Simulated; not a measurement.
**Mo(NH)2F2 (F₂H₂MoN₂): a spread of methods and bases**

How do the results and run time of Mo(NH)2F2 (F₂H₂MoN₂) respond when the settings are drawn wide?

Computed with an electronic-structure code, Gaussian basis. Level: the settings change from run to run.

**1. The molecule**

An earlier PBE-D4/def2-SVP relaxation fixed the geometry. Mo takes a core potential in def2 sets; no spin-orbit term is included.

7 atoms, charge 0, spin multiplicity 1.

Atoms are counted from 1 here; the program's logs count them from 0.

Bond lengths: Mo1–N2 1.734 Å, Mo1–N4 1.734 Å, Mo1–F6 1.870 Å, Mo1–F7 1.870 Å, N2–H3 1.027 Å, N4–H5 1.027 Å. Angles: N2–Mo1–N4 108.8°, N2–Mo1–F6 107.8°, N2–Mo1–F7 107.8°, N4–Mo1–F6 107.8°, N4–Mo1–F7 107.8°, F6–Mo1–F7 116.6°, Mo1–N2–H3 154.8°, Mo1–N4–H5 154.7°.

**2. B97M-V/def2-TZVP**

This run has atoms shaken by 0.08 Å, the search for lower states set to light.

The input, in.yaml:

```yaml
crystal:
  periodic: [false, false, false]
  atoms:
    - {symbol: Mo, position_ang: [-0.535467, -0.015356, -0.379288]}
    - {symbol: N, position_ang: [-0.351155, 0.070854, 1.484491]}
    - {symbol: H, position_ang: [0.070779, 0.093513, 2.369595]}
    - {symbol: N, position_ang: [1.144332, 0.045855, -0.890109]}
    - {symbol: H, position_ang: [2.213112, -0.089154, -0.880674]}
    - {symbol: F, position_ang: [-1.025137, 1.574874, -0.897750]}
    - {symbol: F, position_ang: [-1.241493, -1.589340, -0.849900]}
basis:
  gaussian: {orbitals: def2-TZVP}
hamiltonian: {xc: {name: B97M-V}}
scf: {lower_state_search: light}
output: {forces: true}
```

On the command line:

```sh
dft run in.yaml --threads 4 --pin off --events-out ev --progress --plain --max-ram 3916MiB
```

Log:

```text
Functional definition: B97M-V
  name "B97M-V"
  cite "Mardirossian & Head-Gordon, J. Chem. Phys. 142, 074111 (2015) doi:10.1063/1.4907719"
  cite "Becke, J. Chem. Phys. 107, 8554 (1997) doi:10.1063/1.475007"
  cite "Vydrov & Van Voorhis, J. Chem. Phys. 133, 244103 (2010) doi:10.1063/1.3521275"
  # Of w^i u^j: cxij and so on, Table III.
  parameter cx00 = 1.000
  parameter cx01 = 1.308
  parameter cx02 = 1.901
  parameter cx10 = 0.416
  parameter cx11 = 3.070
  parameter css00 = 1.000
  parameter css02 = -1.855
  parameter css10 = -5.668
  parameter css32 = -20.497
  parameter css42 = -20.364
  parameter cos00 = 1.000
  parameter cos01 = 1.573
  parameter cos03 = -6.298
  parameter cos10 = 2.535
  parameter cos32 = -6.427
  parameter b = 6.0
  parameter c = 0.01
  gx(w, u) = cx00 + cx01*u + cx02*u^2 + (cx10 + cx11*u)*w
  gss(w, u) = css00 + css02*u^2 + css10*w + (css32*w^3 + css42*w^4)*u^2
  gos(w, u) = cos00 + cos01*u + cos03*u^3 + cos10*w + cos32*w^3*u^2
  exchange = spin_sum(e_x_unif_s*gx(b97_w, b97_u_x))
  correlation = spin_sum(e_c_pw_mod_same_spin*gss(b97_w, b97_u_same))
      + integral(e_c_pw_mod_opposite_spin*gos(b97_w_opposite, b97_u_opposite)) + vv10(b, c)
1018 factors; their error is unknown
mean field evaluation 1: about -10277.4871 eV, gradient 1.2e2 eV
mean field evaluation 2: about -9947.1746 eV, gradient 3.5e2 eV
mean field evaluation 4: about -10290.0490 eV, gradient 8.9e1 eV
mean field evaluation 8: about -10306.2339 eV, gradient 2.2e0 eV
mean field evaluation 16: about -10306.2313 eV, gradient 4.1e-3 eV
mean field -10306.23131002 eV, -378.7470148287 hartree, gradient 4.9e-5 eV, S^2 0.000000; 0 other end points of the search recorded, 0 dependent functions left out
the calculation of the forces begins
reference -10306.23141611 eV, -378.7470187275 hartree; 24, 24 occupied and 152, 152 virtual orbitals, 1018 factors
Total energy: -10306.23141611 eV, -378.7470187275 hartree
Atom 0 at    -0.535467    -0.015356    -0.379288 Å, force     7.089001    -0.484084     7.518993 eV/Å
Atom 1 at    -0.351155     0.070854     1.484491 Å, force    -2.639358    -0.453221    -5.817098 eV/Å
Atom 2 at     0.070779     0.093513     2.369595 Å, force     0.945048     0.028145     0.902264 eV/Å
Atom 3 at     1.144332     0.045855    -0.890109 Å, force     0.522006    -1.096549    -0.690593 eV/Å
Atom 4 at     2.213112    -0.089154    -0.880674 Å, force    -2.567983     0.395559     0.291014 eV/Å
Atom 5 at    -1.025137     1.574874    -0.897750 Å, force    -2.065928     3.645069    -1.371797 eV/Å
Atom 6 at    -1.241493    -1.589340    -0.849900 Å, force    -1.282786    -2.034919    -0.832784 eV/Å
Dipole moment:     0.241618    -0.022578     0.014163 e Å
```

Run time: 5 s. Hardware: 4 threads of Intel Xeon Platinum 8259CL at 2.50GHz, shared host.

Largest force 10.345 eV/Å, dipole 1.17 D.

**3. wB97X/def2-SVPD**

Options: unrestricted orbitals.

The input, in.yaml:

```yaml
crystal:
  periodic: [false, false, false]
  atoms:
    - {symbol: Mo, position_ang: [-0.453920, 0.015648, -0.314834]}
    - {symbol: N, position_ang: [-0.426876, 0.012694, 1.418996]}
    - {symbol: H, position_ang: [0.025094, -0.003729, 2.341168]}
    - {symbol: N, position_ang: [1.178036, -0.038330, -0.898691]}
    - {symbol: H, position_ang: [2.199619, -0.073009, -0.798025]}
    - {symbol: F, position_ang: [-1.207672, 1.633648, -0.872426]}
    - {symbol: F, position_ang: [-1.314281, -1.546923, -0.876199]}
basis:
  gaussian: {orbitals: def2-SVPD}
magnetization: {spin_polarized: true, initial_magnetization: 0}
hamiltonian: {xc: {name: wB97X}}
scf: {omitted_lower_state_checks: [starts]}
```

Same command.

Log:

```text
Functional definition: wB97X
  name "wB97X"
  cite "Chai & Head-Gordon, J. Chem. Phys. 128, 084106 (2008) doi:10.1063/1.2834918"
  cite "Becke, J. Chem. Phys. 107, 8554 (1997) doi:10.1063/1.475007"
  parameter omega = 0.3/bohr
  parameter cx = 0.157706
  parameter cx1 = 0.726479
  parameter cx2 = 1.04760
  parameter cx3 = -5.70635
  parameter cx4 = 13.2794
  parameter css1 = -4.33879
  parameter css2 = 18.2308
  parameter css3 = -31.7430
  parameter css4 = 17.2901
  parameter cos1 = 2.37031
  parameter cos2 = -11.3995
  parameter cos3 = 6.58405
  parameter cos4 = -3.78132
  # The coefficients of nought are those of the uniform gas.
  exchange = spin_sum(e_x_unif_sr(omega)*poly(b97_u_x, 1 - cx, cx1, cx2, cx3, cx4)) + cx*exact_x_sr(omega)
      + exact_x_lr(omega)
  correlation = spin_sum(e_c_pw_same_spin*poly(b97_u_same, 1, css1, css2, css3, css4))
      + integral(e_c_pw_opposite_spin*poly(b97_u_opposite, 1, cos1, cos2, cos3, cos4))
these checks for a lower state are left out or cut short: starts
1169 factors; their error is unknown
395 factors; integrals over basis functions are off by at most 1.5e-5 eV
mean field evaluation 1: about -10281.5150 eV, gradient 6.4e1 eV
mean field evaluation 2: about -10216.3157 eV, gradient 1.5e2 eV
mean field evaluation 4: about -10296.5481 eV, gradient 7.2e0 eV
mean field evaluation 8: about -10296.7443 eV, gradient 1.5e-1 eV
mean field evaluation 16: about -10296.7709 eV, gradient 3.3e-4 eV
mean field -10296.77090278 eV, -378.3993512752 hartree, gradient 4.2e-5 eV, S^2 0.000000; 0 other end points of the search recorded, 0 dependent functions left out
reference -10296.77085390 eV, -378.3993494788 hartree; 24, 24 occupied and 112, 112 virtual orbitals, 1169 factors
Total energy: -10296.77085390 eV, -378.3993494788 hartree
Checks for a lower state left out: starts
```

It took 7.5 s on 4 threads of Intel Xeon Platinum 8259CL at 2.50GHz, shared host; peak memory 0.64 GiB.

⟨S²⟩ 0.000.

**4. PBE0/def2-SVPD**

Options: D3(BJ) dispersion.

in.yaml: that of step 3 with these lines changed.

```diff
@@ -12,4 +12,4 @@
   gaussian: {orbitals: def2-SVPD}
-magnetization: {spin_polarized: true, initial_magnetization: 0}
-hamiltonian: {xc: {name: wB97X}}
+hamiltonian: {xc: {name: PBE0}, dispersion: d3bj}
 scf: {omitted_lower_state_checks: [starts]}
+output: {forces: true}
```

Launched as before.

Log:

```text
Functional definition: PBE0
  name "PBE0"
  cite "Adamo & Barone, J. Chem. Phys. 110, 6158 (1999) doi:10.1063/1.478522"
  cite "Perdew, Burke & Ernzerhof, Phys. Rev. Lett. 77, 3865 (1996) doi:10.1103/PhysRevLett.77.3865"
  parent pbe
  parameter a = 0.25
  parameter kappa = 0.804
  parameter beta = 0.06672455060314922
  exchange = (1 - a)*pbe_x(kappa = kappa, mu = beta*pi^2/3) + a*exact_x
  correlation = pbe_c(beta = beta)
these checks for a lower state are left out or cut short: starts
1190 factors; their error is unknown
mean field evaluation 1: about -10272.9304 eV, gradient 9.7e1 eV
mean field evaluation 2: about -10112.8666 eV, gradient 2.8e2 eV
mean field evaluation 4: about -10289.4969 eV, gradient 2.2e1 eV
mean field evaluation 8: about -10290.3208 eV, gradient 1.7e-1 eV
mean field evaluation 16: about -10290.3862 eV, gradient 1.2e-3 eV
mean field -10290.38622435 eV, -378.1647186707 hartree, gradient 2.8e-5 eV, S^2 0.000000; 0 other end points of the search recorded, 0 dependent functions left out
the calculation of the forces begins
reference -10290.38626857 eV, -378.1647202957 hartree; 24, 24 occupied and 112, 112 virtual orbitals, 1190 factors
Total energy: -10290.52093024 eV, -378.1696690208 hartree
Atom 0 at    -0.453920     0.015648    -0.314834 Å, force     0.920268    -0.030868     0.638112 eV/Å
Atom 1 at    -0.426876     0.012694     1.418996 Å, force     0.152247    -0.004827    -0.618110 eV/Å
Atom 2 at     0.025094    -0.003729     2.341168 Å, force    -0.169154     0.006484    -0.489100 eV/Å
Atom 3 at     1.178036    -0.038330    -0.898691 Å, force    -0.524711     0.016382     0.361190 eV/Å
Atom 4 at     2.199619    -0.073009    -0.798025 Å, force    -0.516889     0.017761     0.012168 eV/Å
Atom 5 at    -1.207672     1.633648    -0.872426 Å, force     0.062386    -0.203427     0.047657 eV/Å
Atom 6 at    -1.314281    -1.546923    -0.876199 Å, force     0.075852     0.198495     0.048082 eV/Å
Dipole moment:     0.533717    -0.018479     0.370562 e Å
Checks for a lower state left out: starts
```

Run time: 2.3 s. Hardware: 4 threads of Intel Xeon Platinum 8259CL at 2.50GHz, shared host.

Largest force 1.120 eV/Å, dipole 3.12 D.

**5. B3LYP/def2-SVPD**

Options: a grid of angular degree 11, D3(BJ) with three-body dispersion.

in.yaml: that of step 4 with these lines changed.

```diff
@@ -11,5 +11,4 @@
 basis:
-  gaussian: {orbitals: def2-SVPD}
-hamiltonian: {xc: {name: PBE0}, dispersion: d3bj}
+  gaussian: {orbitals: def2-SVPD, final_grid: {core_spheres: 5, valence_spheres: 4, degree: 11}}
+hamiltonian: {xc: {name: B3LYP}, dispersion: d3bjatm}
 scf: {omitted_lower_state_checks: [starts]}
-output: {forces: true}
```

Launched as before.

Log:

```text
Functional definition: B3LYP
  name "B3LYP"
  cite "Stephens, Devlin, Chabalowski & Frisch, J. Phys. Chem. 98, 11623 (1994) doi:10.1021/j100096a001"
  cite "Becke, Phys. Rev. A 38, 3098 (1988) doi:10.1103/PhysRevA.38.3098"
  cite "Lee, Yang & Parr, Phys. Rev. B 37, 785 (1988) doi:10.1103/PhysRevB.37.785"
  cite "Vosko, Wilk & Nusair, Can. J. Phys. 58, 1200 (1980) doi:10.1139/p80-159"
  parameter a0 = 0.2
  parameter ax = 0.72
  parameter ac = 0.81
  exchange = (1 - a0 - ax)*slater_x + ax*b88_x + a0*exact_x
  correlation = (1 - ac)*vwn_rpa_c + ac*lyp_c
these checks for a lower state are left out or cut short: starts
1182 factors; their error is unknown
mean field evaluation 1: about -10279.3778 eV, gradient 1.1e2 eV
mean field evaluation 2: about -10086.6219 eV, gradient 2.9e2 eV
mean field evaluation 4: about -10298.7235 eV, gradient 2.8e1 eV
mean field evaluation 8: about -10300.0779 eV, gradient 3.4e-1 eV
mean field evaluation 16: about -10300.1642 eV, gradient 2.1e-3 eV
mean field -10300.16422994 eV, -378.5240537482 hartree, gradient 5.1e-5 eV, S^2 0.000000; 0 other end points of the search recorded, 0 dependent functions left out
reference -10300.16454082 eV, -378.5240651729 hartree; 24, 24 occupied and 112, 112 virtual orbitals, 1182 factors
Total energy: -10300.44746102 eV, -378.5344622986 hartree
Checks for a lower state left out: starts
```

Wall time 1.1 s (4 threads of Intel Xeon Platinum 8259CL at 2.50GHz, shared host).

**6. All runs side by side**

```csv
level,charge,multiplicity,geometry,functions,energy (eV),time
B97M-V/def2-TZVP,0,1,shaken,176,-10306.231,5 s
wB97X/def2-SVPD,0,1,relaxed,136,-10296.771,7.5 s
PBE0/def2-SVPD,0,1,relaxed,136,-10290.521,2.3 s
B3LYP/def2-SVPD,0,1,relaxed,136,-10300.447,1.1 s
```

**7. Summary of results**

| quantity | value |
| --- | --- |
| runs | 4 |
| quickest | B3LYP/def2-SVPD, 1.1 s |
| slowest | wB97X/def2-SVPD, 7.5 s |
| spread of total energies, same state and geometry | 9.9 eV |

**Reading.** Run time spans a factor of 7, from B3LYP/def2-SVPD to wB97X/def2-SVPD. The jobs differ in tasks and options as well as level. The totals spread over 10 eV; they can't be compared across methods or bases. 
